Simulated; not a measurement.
# FGaH₅NOSi: one molecule under many settings

How do the results and run time of FGaH₅NOSi respond when the settings are drawn wide?

Program: an electronic-structure code, Gaussian basis. Level of theory: the settings change from run to run. These are calculated values, not measurements.

### Step 1. The geometry

An earlier PBE0-D4 in a triple-zeta def2 set relaxation fixed the geometry.

SMILES `[NH2][Ga]([F])[O][SiH3]`, 10 atoms, charge 0, spin multiplicity 1.

Atoms are counted from 1 here; the program's logs count them from 0.

Bond lengths: N1–Ga2 1.792 Å, N1–H6 1.005 Å, N1–H7 1.005 Å, Ga2–F3 1.749 Å, Ga2–O4 1.762 Å, O4–Si5 1.636 Å, Si5–H8 1.488 Å, Si5–H9 1.488 Å, Si5–H10 1.485 Å. Angles: Ga2–N1–H6 121.3°, Ga2–N1–H7 121.1°, H6–N1–H7 112.7°, N1–Ga2–F3 120.1°, N1–Ga2–O4 123.4°, F3–Ga2–O4 116.4°, Ga2–O4–Si5 138.0°, O4–Si5–H8 111.1°, O4–Si5–H9 111.1°, O4–Si5–H10 108.0°, H8–Si5–H9 108.5°, H8–Si5–H10 109.0°, H9–Si5–H10 109.0°.

### Step 2. B97M-V/def2-TZVP

Set apart from the defaults: multiplicity 3, the search for lower states set to full.

The input, in.yaml:

```yaml
crystal:
  periodic: [false, false, false]
  atoms:
    - {symbol: N, position_ang: [-0.091310, 0.513849, 2.571934]}
    - {symbol: Ga, position_ang: [-0.306573, -0.278159, 0.979404]}
    - {symbol: F, position_ang: [-1.077296, -1.844485, 0.874680]}
    - {symbol: O, position_ang: [0.301068, 0.397591, -0.530123]}
    - {symbol: Si, position_ang: [0.373147, -0.025424, -2.108774]}
    - {symbol: H, position_ang: [0.184037, 1.478219, 2.642679]}
    - {symbol: H, position_ang: [-0.589749, 0.192085, 3.383624]}
    - {symbol: H, position_ang: [-0.989523, -0.222622, -2.673538]}
    - {symbol: H, position_ang: [1.147371, -1.282918, -2.292176]}
    - {symbol: H, position_ang: [1.048819, 1.071875, -2.847718]}
basis:
  gaussian: {orbitals: def2-TZVP}
magnetization: {spin_polarized: true, initial_magnetization: 2}
hamiltonian: {xc: {name: B97M-V}}
scf: {lower_state_search: full}
```

Started as:

```console
$ dft run in.yaml --threads 2 --pin off --events-out ev --progress --plain --max-ram 31744MiB --backend cpu
```

The log of the run, cut to the lines that bear on the results:

```text
Functional definition: B97M-V
  name "B97M-V"
  cite "Mardirossian & Head-Gordon, J. Chem. Phys. 142, 074111 (2015) doi:10.1063/1.4907719"
  cite "Becke, J. Chem. Phys. 107, 8554 (1997) doi:10.1063/1.475007"
  cite "Vydrov & Van Voorhis, J. Chem. Phys. 133, 244103 (2010) doi:10.1063/1.3521275"
  # Of w^i u^j: cxij and so on, Table III.
[...]
  gx(w, u) = cx00 + cx01*u + cx02*u^2 + (cx10 + cx11*u)*w
  gss(w, u) = css00 + css02*u^2 + css10*w + (css32*w^3 + css42*w^4)*u^2
  gos(w, u) = cos00 + cos01*u + cos03*u^3 + cos10*w + cos32*w^3*u^2
[...]
      + integral(e_c_pw_mod_opposite_spin*gos(b97_w_opposite, b97_u_opposite)) + vv10(b, c)
1302 factors; their error is unknown
[...]
mean field -66578.72369426 eV, -2446.7229670844 hartree, gradient 8.3e-6 eV, S^2 2.006720; 11 other end points of the search recorded, 0 dependent functions left out
reference -66578.72376935 eV, -2446.7229698439 hartree; 38, 36 occupied and 170, 172 virtual orbitals, 1302 factors
Total energy: -66578.72376935 eV, -2446.7229698439 hartree
```

It took 78 s on 2 threads, shared host; peak memory 0.84 GiB.

⟨S²⟩ 2.007.

### Step 3. wB97/def2-TZVP

Set apart from the defaults: multiplicity 3, atoms shaken by 0.03 Å, density fitting with cc-pVTZ-jkfit.

The input, in.yaml:

```yaml
crystal:
  periodic: [false, false, false]
  atoms:
    - {symbol: N, position_ang: [-0.088057, 0.571613, 2.607747]}
    - {symbol: Ga, position_ang: [-0.319577, -0.209700, 1.000102]}
    - {symbol: F, position_ang: [-1.065319, -1.826747, 0.835326]}
    - {symbol: O, position_ang: [0.353906, 0.418687, -0.473146]}
    - {symbol: Si, position_ang: [0.363413, 0.003438, -2.181980]}
    - {symbol: H, position_ang: [0.216450, 1.484408, 2.638228]}
    - {symbol: H, position_ang: [-0.592307, 0.194994, 3.417271]}
    - {symbol: H, position_ang: [-1.007264, -0.181920, -2.656715]}
    - {symbol: H, position_ang: [1.110891, -1.289805, -2.337564]}
    - {symbol: H, position_ang: [1.083224, 1.125707, -2.823348]}
basis:
  gaussian: {orbitals: def2-TZVP, fitting: {mean_field: cc-pVTZ-jkfit}}
magnetization: {spin_polarized: true, initial_magnetization: 2}
hamiltonian: {xc: {name: wB97}}
output: {forces: true}
```

Launched as before.

The log of the run, cut to the lines that bear on the results:

```text
Functional definition: wB97
  name "wB97"
  cite "Chai & Head-Gordon, J. Chem. Phys. 128, 084106 (2008) doi:10.1063/1.2834918"
  cite "Becke, J. Chem. Phys. 107, 8554 (1997) doi:10.1063/1.475007"
[...]
  # The coefficients of nought are those of the uniform gas.
[...]
      + integral(e_c_pw_opposite_spin*poly(b97_u_opposite, 1, cos1, cos2, cos3, cos4))
715 factors; integrals over basis functions are off by at most 8.4e-1 eV
715 factors; integrals over basis functions are off by at most 9.8e-6 eV
[...]
mean field -66594.67482777 eV, -2447.3091604286 hartree, gradient 1.5e-5 eV, S^2 2.006688; 2 other end points of the search recorded, 0 dependent functions left out
[...]
reference -66594.67482097 eV, -2447.3091601787 hartree; 38, 36 occupied and 170, 172 virtual orbitals, 715 factors
Total energy: -66594.67482097 eV, -2447.3091601787 hartree
Atom 0 at    -0.088057     0.571613     2.607747 Å, force    -0.191525    -1.201864     3.608328 eV/Å
Atom 1 at    -0.319577    -0.209700     1.000102 Å, force    -2.650072    -2.162741    -4.001119 eV/Å
Atom 2 at    -1.065319    -1.826747     0.835326 Å, force     0.238463    -0.696106     0.222915 eV/Å
Atom 3 at     0.353906     0.418687    -0.473146 Å, force     1.201163     0.073892    -3.495941 eV/Å
Atom 4 at     0.363413     0.003438    -2.181980 Å, force     0.571790     0.166642     2.928779 eV/Å
Atom 5 at     0.216450     1.484408     2.638228 Å, force     1.211008     3.289187     0.714005 eV/Å
Atom 6 at    -0.592307     0.194994     3.417271 Å, force     0.133163     0.172621     0.577768 eV/Å
Atom 7 at    -1.007264    -0.181920    -2.656715 Å, force    -0.266960     0.092232    -0.222384 eV/Å
Atom 8 at     1.110891    -1.289805    -2.337564 Å, force    -0.136809     0.350054    -0.117717 eV/Å
Atom 9 at     1.083224     1.125707    -2.823348 Å, force    -0.110221    -0.083917    -0.214634 eV/Å
Dipole moment:     0.388963     0.632456     0.948072 e Å
```

It took 19 s on 2 threads, shared host; peak memory 0.86 GiB.

Largest force 5.264 eV/Å, dipole 5.78 D, ⟨S²⟩ 2.007.

### Step 4. PBE/cc-pVDZ

Options: unrestricted orbitals.

The input, in.yaml:

```yaml
crystal:
  periodic: [false, false, false]
  atoms:
    - {symbol: N, position_ang: [-0.091310, 0.513849, 2.571934]}
    - {symbol: Ga, position_ang: [-0.306573, -0.278159, 0.979404]}
    - {symbol: F, position_ang: [-1.077296, -1.844485, 0.874680]}
    - {symbol: O, position_ang: [0.301068, 0.397591, -0.530123]}
    - {symbol: Si, position_ang: [0.373147, -0.025424, -2.108774]}
    - {symbol: H, position_ang: [0.184037, 1.478219, 2.642679]}
    - {symbol: H, position_ang: [-0.589749, 0.192085, 3.383624]}
    - {symbol: H, position_ang: [-0.989523, -0.222622, -2.673538]}
    - {symbol: H, position_ang: [1.147371, -1.282918, -2.292176]}
    - {symbol: H, position_ang: [1.048819, 1.071875, -2.847718]}
basis:
  gaussian: {orbitals: cc-pVDZ}
magnetization: {spin_polarized: true, initial_magnetization: 0}
hamiltonian: {xc: {name: PBE}}
output: {forces: true}
```

Same command.

The log of the run, cut to the lines that bear on the results:

```text
Functional definition: PBE
  name "PBE"
  cite "Perdew, Burke & Ernzerhof, Phys. Rev. Lett. 77, 3865 (1996) doi:10.1103/PhysRevLett.77.3865"
  parent pbe
[...]
1375 factors; their error is unknown
[...]
mean field -66574.36955743 eV, -2446.5629555072 hartree, gradient 4.8e-5 eV, S^2 0.000000; 0 other end points of the search recorded, 0 dependent functions left out
[...]
reference -66574.36960530 eV, -2446.5629572663 hartree; 37, 37 occupied and 75, 75 virtual orbitals, 1375 factors
Total energy: -66574.36960530 eV, -2446.5629572663 hartree
Atom 0 at    -0.091310     0.513849     2.571934 Å, force     0.313444    -0.245988    -0.167054 eV/Å
Atom 1 at    -0.306573    -0.278159     0.979404 Å, force    -0.064947     0.213657     0.423390 eV/Å
Atom 2 at    -1.077296    -1.844485     0.874680 Å, force    -0.413886    -0.864399    -0.031217 eV/Å
Atom 3 at     0.301068     0.397591    -0.530123 Å, force     0.318541     0.980084     1.045175 eV/Å
Atom 4 at     0.373147    -0.025424    -2.108774 Å, force     0.014135    -0.463434    -1.371059 eV/Å
Atom 5 at     0.184037     1.478219     2.642679 Å, force     0.173672     0.698400     0.037087 eV/Å
Atom 6 at    -0.589749     0.192085     3.383624 Å, force    -0.383853    -0.226031     0.558939 eV/Å
Atom 7 at    -0.989523    -0.222622    -2.673538 Å, force    -0.386719    -0.054858    -0.201443 eV/Å
Atom 8 at     1.147371    -1.282918    -2.292176 Å, force     0.232266    -0.362373    -0.091108 eV/Å
Atom 9 at     1.048819     1.071875    -2.847718 Å, force     0.197347     0.324944    -0.202712 eV/Å
Dipole moment:     0.011580     0.378327     0.414858 e Å
```

It took 2.9 s on 2 threads, shared host.

Largest force 1.468 eV/Å, dipole 2.70 D, ⟨S²⟩ 0.000.

### Step 5. BCCD(T)/def2-TZVP

Options: coordinates scaled by 0.96, finite nuclei, relativity set to scalar, correlated electrons set to outside_noble_gas, the search for lower states set to full.

The input, in.yaml:

```yaml
crystal:
  periodic: [false, false, false]
  atoms:
    - {symbol: N, position_ang: [-0.087658, 0.493295, 2.469056]}
    - {symbol: Ga, position_ang: [-0.294310, -0.267033, 0.940228]}
    - {symbol: F, position_ang: [-1.034204, -1.770706, 0.839693]}
    - {symbol: O, position_ang: [0.289025, 0.381687, -0.508918]}
    - {symbol: Si, position_ang: [0.358221, -0.024407, -2.024423]}
    - {symbol: H, position_ang: [0.176676, 1.419091, 2.536971]}
    - {symbol: H, position_ang: [-0.566159, 0.184402, 3.248279]}
    - {symbol: H, position_ang: [-0.949942, -0.213717, -2.566597]}
    - {symbol: H, position_ang: [1.101476, -1.231601, -2.200489]}
    - {symbol: H, position_ang: [1.006866, 1.029000, -2.733810]}
basis:
  gaussian: {orbitals: def2-TZVP, nuclear_model: gaussian}
hamiltonian: {xc: {name: HF}, pseudopotentials: {relativity: scalar}}
correlation: {method: bccd_t, electrons: outside_noble_gas}
scf: {lower_state_search: full}
```

Started as:

```console
$ dft run in.yaml --threads 2 --pin off --events-out ev --progress --plain --max-ram 31744MiB --backend cuda --devices 0, --max-vram 18GiB
```

The log of the run, cut to the lines that bear on the results:

```text
Functional definition: HF
  name "HF"
  cite "Fock, Z. Phys. 61, 126 (1930) doi:10.1007/BF01340294"
  parent pbe
[...]
1392 factors; integrals over basis functions are off by at most 1.2e-3 eV
[...]
mean field -66936.39661536 eV, -2459.8672044953 hartree, gradient 1.1e-6 eV, S^2 0.000000; 0 other end points of the search recorded, 0 dependent functions left out
22 core orbitals not correlated, not the lowest: weight in the atoms' cores, before any rotation towards them, 0.716 or more for the frozen orbitals, at most 0.275 for the correlated occupied ones
reference -66936.39661536 eV, -2459.8672044953 hartree; 15, 15 occupied and 171, 171 virtual orbitals, 1392 factors
second order -23.98290011 eV of doubles, -0.00000000 eV of singles
cycle   1  -24.13873290 eV  change   -1.6e-1 eV  update   1.0e-1
[...]
cycle   9  -24.75791511 eV  change    1.3e-5 eV  update   2.1e-5
perturbative correction -0.84222456 eV, -0.0309511817 hartree
Total energy: -66961.99675503 eV, -2460.8079922759 hartree
Relativity: scalar
```

Run time: 3.3 s. Hardware: 1 × H100 (card shared with other runs) with 2 threads, shared host; peak host memory 0.81 GiB.

### Step 6. B2GP-PLYP/aug-cc-pVDZ

Set apart from the defaults: atoms shaken by 0.15 Å, density fitting with def2-universal-jkfit, high accuracy.

The input, in.yaml:

```yaml
crystal:
  periodic: [false, false, false]
  atoms:
    - {symbol: N, position_ang: [-0.060284, 0.596480, 2.852933]}
    - {symbol: Ga, position_ang: [-0.388235, -0.332534, 0.991615]}
    - {symbol: F, position_ang: [-1.162026, -2.004862, 0.693048]}
    - {symbol: O, position_ang: [0.067757, 0.444532, -0.750590]}
    - {symbol: Si, position_ang: [0.502690, -0.513655, -2.128089]}
    - {symbol: H, position_ang: [-0.017694, 1.831440, 2.516157]}
    - {symbol: H, position_ang: [-0.285661, 0.085978, 3.286337]}
    - {symbol: H, position_ang: [-0.973963, -0.501534, -2.499938]}
    - {symbol: H, position_ang: [1.261435, -1.269540, -2.338516]}
    - {symbol: H, position_ang: [1.403366, 1.112313, -2.995453]}
basis:
  gaussian: {orbitals: aug-cc-pVDZ, fitting: {mean_field: def2-universal-jkfit}}
hamiltonian: {xc: {name: B2GP-PLYP}}
accuracy: high
output: {forces: true}
```

Started as:

```console
$ dft run in.yaml --threads 2 --pin off --events-out ev --progress --plain --max-ram 31744MiB --backend cpu
```

The log of the run, cut to the lines that bear on the results:

```text
Functional definition: B2GP-PLYP
  name "B2GP-PLYP"
  cite "Karton, Tarnopolsky, Lamère, Schatz & Martin, J. Phys. Chem. A 112, 12868 (2008) doi:10.1021/jp801805p"
  cite "Becke, Phys. Rev. A 38, 3098 (1988) doi:10.1103/PhysRevA.38.3098"
  cite "Lee, Yang & Parr, Phys. Rev. B 37, 785 (1988) doi:10.1103/PhysRevB.37.785"
[...]
715 factors; integrals over basis functions are off by at most 5.0e-1 eV
[...]
mean field -66546.91344572 eV, -2445.5539620121 hartree, gradient 7.3e-8 eV, S^2 0.000000; 0 other end points of the search recorded, 0 dependent functions left out
17 core orbitals not correlated: weight in the atoms' cores, before any rotation towards them, 1.000 or more for the frozen orbitals, at most 0.000 for the correlated occupied ones
reference -66546.91347510 eV, -2445.5539630917 hartree; 20, 20 occupied and 140, 140 virtual orbitals, 715 factors
[...]
Atom 0 at    -0.060284     0.596480     2.852933 Å, force    14.431890    32.859228   -33.147992 eV/Å
Atom 1 at    -0.388235    -0.332534     0.991615 Å, force     0.352736     0.826265    -0.243409 eV/Å
Atom 2 at    -1.162026    -2.004862     0.693048 Å, force     0.888099     1.652451     0.520051 eV/Å
Atom 3 at     0.067757     0.444532    -0.750590 Å, force     0.620241    -1.872510     3.154894 eV/Å
Atom 4 at     0.502690    -0.513655    -2.128089 Å, force   -12.958260    17.660183     1.835665 eV/Å
Atom 5 at    -0.017694     1.831440     2.516157 Å, force    -0.749981    -5.758380     2.748633 eV/Å
Atom 6 at    -0.285661     0.085978     3.286337 Å, force   -14.319803   -28.643303    27.671188 eV/Å
Atom 7 at    -0.973963    -0.501534    -2.499938 Å, force     0.883411    -1.023797    -0.891830 eV/Å
Atom 8 at     1.261435    -1.269540    -2.338516 Å, force    12.191847   -13.025052    -2.598888 eV/Å
Atom 9 at     1.403366     1.112313    -2.995453 Å, force    -1.340180    -2.675086     0.951688 eV/Å
Dipole moment:     0.044332    -0.004999     0.489912 e Å
```

Run time: 31 s. Hardware: 2 threads, shared host; peak memory 0.57 GiB.

Largest force 48.855 eV/Å, dipole 2.36 D.

### Step 7. revPBE/pcseg-2

Set apart from the defaults: atoms shaken by 0.08 Å, density fitting with def2-universal-jkfit.

The input, in.yaml:

```yaml
crystal:
  periodic: [false, false, false]
  atoms:
    - {symbol: N, position_ang: [-0.090761, 0.468034, 2.591206]}
    - {symbol: Ga, position_ang: [-0.271827, -0.220539, 0.860930]}
    - {symbol: F, position_ang: [-1.010673, -1.799532, 0.874918]}
    - {symbol: O, position_ang: [0.409644, 0.422328, -0.482103]}
    - {symbol: Si, position_ang: [0.315149, 0.090392, -2.153122]}
    - {symbol: H, position_ang: [0.085597, 1.402689, 2.540409]}
    - {symbol: H, position_ang: [-0.668831, 0.117790, 3.357372]}
    - {symbol: H, position_ang: [-1.030173, -0.241488, -2.488210]}
    - {symbol: H, position_ang: [1.133589, -1.297712, -2.306126]}
    - {symbol: H, position_ang: [0.988955, 1.184892, -2.723010]}
basis:
  gaussian: {orbitals: pcseg-2, fitting: {mean_field: def2-universal-jkfit}}
hamiltonian: {xc: {name: revPBE}}
output: {forces: true}
```

Launched as before.

The log of the run, cut to the lines that bear on the results:

```text
Functional definition: revPBE
  name "revPBE"
  cite "Zhang & Yang, Phys. Rev. Lett. 80, 890 (1998) doi:10.1103/PhysRevLett.80.890"
  cite "Perdew, Burke & Ernzerhof, Phys. Rev. Lett. 77, 3865 (1996) doi:10.1103/PhysRevLett.77.3865"
[...]
715 factors; integrals over basis functions are off by at most 1.3e0 eV
[...]
mean field -66590.42695048 eV, -2447.1530538177 hartree, gradient 2.6e-5 eV, S^2 0.000000; 0 other end points of the search recorded, 0 dependent functions left out
[...]
reference -66590.42703084 eV, -2447.1530567707 hartree; 37, 37 occupied and 200, 200 virtual orbitals, 715 factors
Total energy: -66590.42703084 eV, -2447.1530567707 hartree
Atom 0 at    -0.090761     0.468034     2.591206 Å, force    -0.493368    -3.586122    -0.970072 eV/Å
Atom 1 at    -0.271827    -0.220539     0.860930 Å, force    -1.516073    -1.095907     5.308762 eV/Å
Atom 2 at    -1.010673    -1.799532     0.874918 Å, force    -0.571599    -1.107095    -0.212794 eV/Å
Atom 3 at     0.409644     0.422328    -0.482103 Å, force     1.718931     1.984969    -4.948262 eV/Å
Atom 4 at     0.315149     0.090392    -2.153122 Å, force     1.718132    -2.758261     2.528992 eV/Å
Atom 5 at     0.085597     1.402689     2.540409 Å, force     0.414930     3.346741     0.591222 eV/Å
Atom 6 at    -0.668831     0.117790     3.357372 Å, force     0.141568     0.437031    -0.322554 eV/Å
Atom 7 at    -1.030173    -0.241488    -2.488210 Å, force    -1.297500     0.093351    -0.629108 eV/Å
Atom 8 at     1.133589    -1.297712    -2.306126 Å, force    -0.665016     1.384350    -0.215286 eV/Å
Atom 9 at     0.988955     1.184892    -2.723010 Å, force     0.549995     1.300944    -1.130900 eV/Å
Dipole moment:    -0.073310     0.519835    -0.148181 e Å
```

Run time: 2.7 s. Hardware: 2 threads, shared host.

Largest force 5.629 eV/Å, dipole 2.62 D.

### Step 8. B2GP-PLYP/def2-mTZVP

The input, in.yaml:

```yaml
crystal:
  periodic: [false, false, false]
  atoms:
    - {symbol: N, position_ang: [-0.091310, 0.513849, 2.571934]}
    - {symbol: Ga, position_ang: [-0.306573, -0.278159, 0.979404]}
    - {symbol: F, position_ang: [-1.077296, -1.844485, 0.874680]}
    - {symbol: O, position_ang: [0.301068, 0.397591, -0.530123]}
    - {symbol: Si, position_ang: [0.373147, -0.025424, -2.108774]}
    - {symbol: H, position_ang: [0.184037, 1.478219, 2.642679]}
    - {symbol: H, position_ang: [-0.589749, 0.192085, 3.383624]}
    - {symbol: H, position_ang: [-0.989523, -0.222622, -2.673538]}
    - {symbol: H, position_ang: [1.147371, -1.282918, -2.292176]}
    - {symbol: H, position_ang: [1.048819, 1.071875, -2.847718]}
basis:
  gaussian: {orbitals: def2-mTZVP}
hamiltonian: {xc: {name: B2GP-PLYP}}
output: {forces: true}
```

The command is unchanged.

The log of the run, cut to the lines that bear on the results:

```text
Functional definition: B2GP-PLYP
  name "B2GP-PLYP"
  cite "Karton, Tarnopolsky, Lamère, Schatz & Martin, J. Phys. Chem. A 112, 12868 (2008) doi:10.1021/jp801805p"
  cite "Becke, Phys. Rev. A 38, 3098 (1988) doi:10.1103/PhysRevA.38.3098"
  cite "Lee, Yang & Parr, Phys. Rev. B 37, 785 (1988) doi:10.1103/PhysRevB.37.785"
[...]
1204 factors; integrals over basis functions are off by at most 1.0e-3 eV
[...]
mean field -66562.25311261 eV, -2446.1176843727 hartree, gradient 7.6e-6 eV, S^2 0.000000; 0 other end points of the search recorded, 0 dependent functions left out
17 core orbitals not correlated: weight in the atoms' cores, before any rotation towards them, 1.000 or more for the frozen orbitals, at most 0.000 for the correlated occupied ones
reference -66562.25325097 eV, -2446.1176894573 hartree; 20, 20 occupied and 98, 98 virtual orbitals, 1204 factors
[...]
Atom 0 at    -0.091310     0.513849     2.571934 Å, force     0.040046     0.001509     0.040488 eV/Å
Atom 1 at    -0.306573    -0.278159     0.979404 Å, force     0.013749     0.042367     0.000014 eV/Å
Atom 2 at    -1.077296    -1.844485     0.874680 Å, force    -0.092332    -0.184076     0.002183 eV/Å
Atom 3 at     0.301068     0.397591    -0.530123 Å, force     0.023448     0.126493     0.213324 eV/Å
Atom 4 at     0.373147    -0.025424    -2.108774 Å, force     0.046566    -0.105879    -0.536631 eV/Å
Atom 5 at     0.184037     1.478219     2.642679 Å, force     0.015500     0.082357     0.038720 eV/Å
Atom 6 at    -0.589749     0.192085     3.383624 Å, force    -0.035535     0.001914     0.089537 eV/Å
Atom 7 at    -0.989523    -0.222622    -2.673538 Å, force     0.143207     0.021471     0.056550 eV/Å
Atom 8 at     1.147371    -1.282918    -2.292176 Å, force    -0.080910     0.133032     0.016137 eV/Å
Atom 9 at     1.048819     1.071875    -2.847718 Å, force    -0.073739    -0.119189     0.079677 eV/Å
Dipole moment:     0.006432     0.418029     0.375569 e Å
```

Run time: 9 s. Hardware: 2 threads, shared host; peak memory 0.53 GiB.

Largest force 0.549 eV/Å, dipole 2.70 D.

[end of part 1 of 2]

Hardware used for the timed runs behind this: 2 threads (processor not recorded), plus one NVIDIA H100 GPU for one of the runs. Some GPUs were shared with other jobs. The program was a development build.
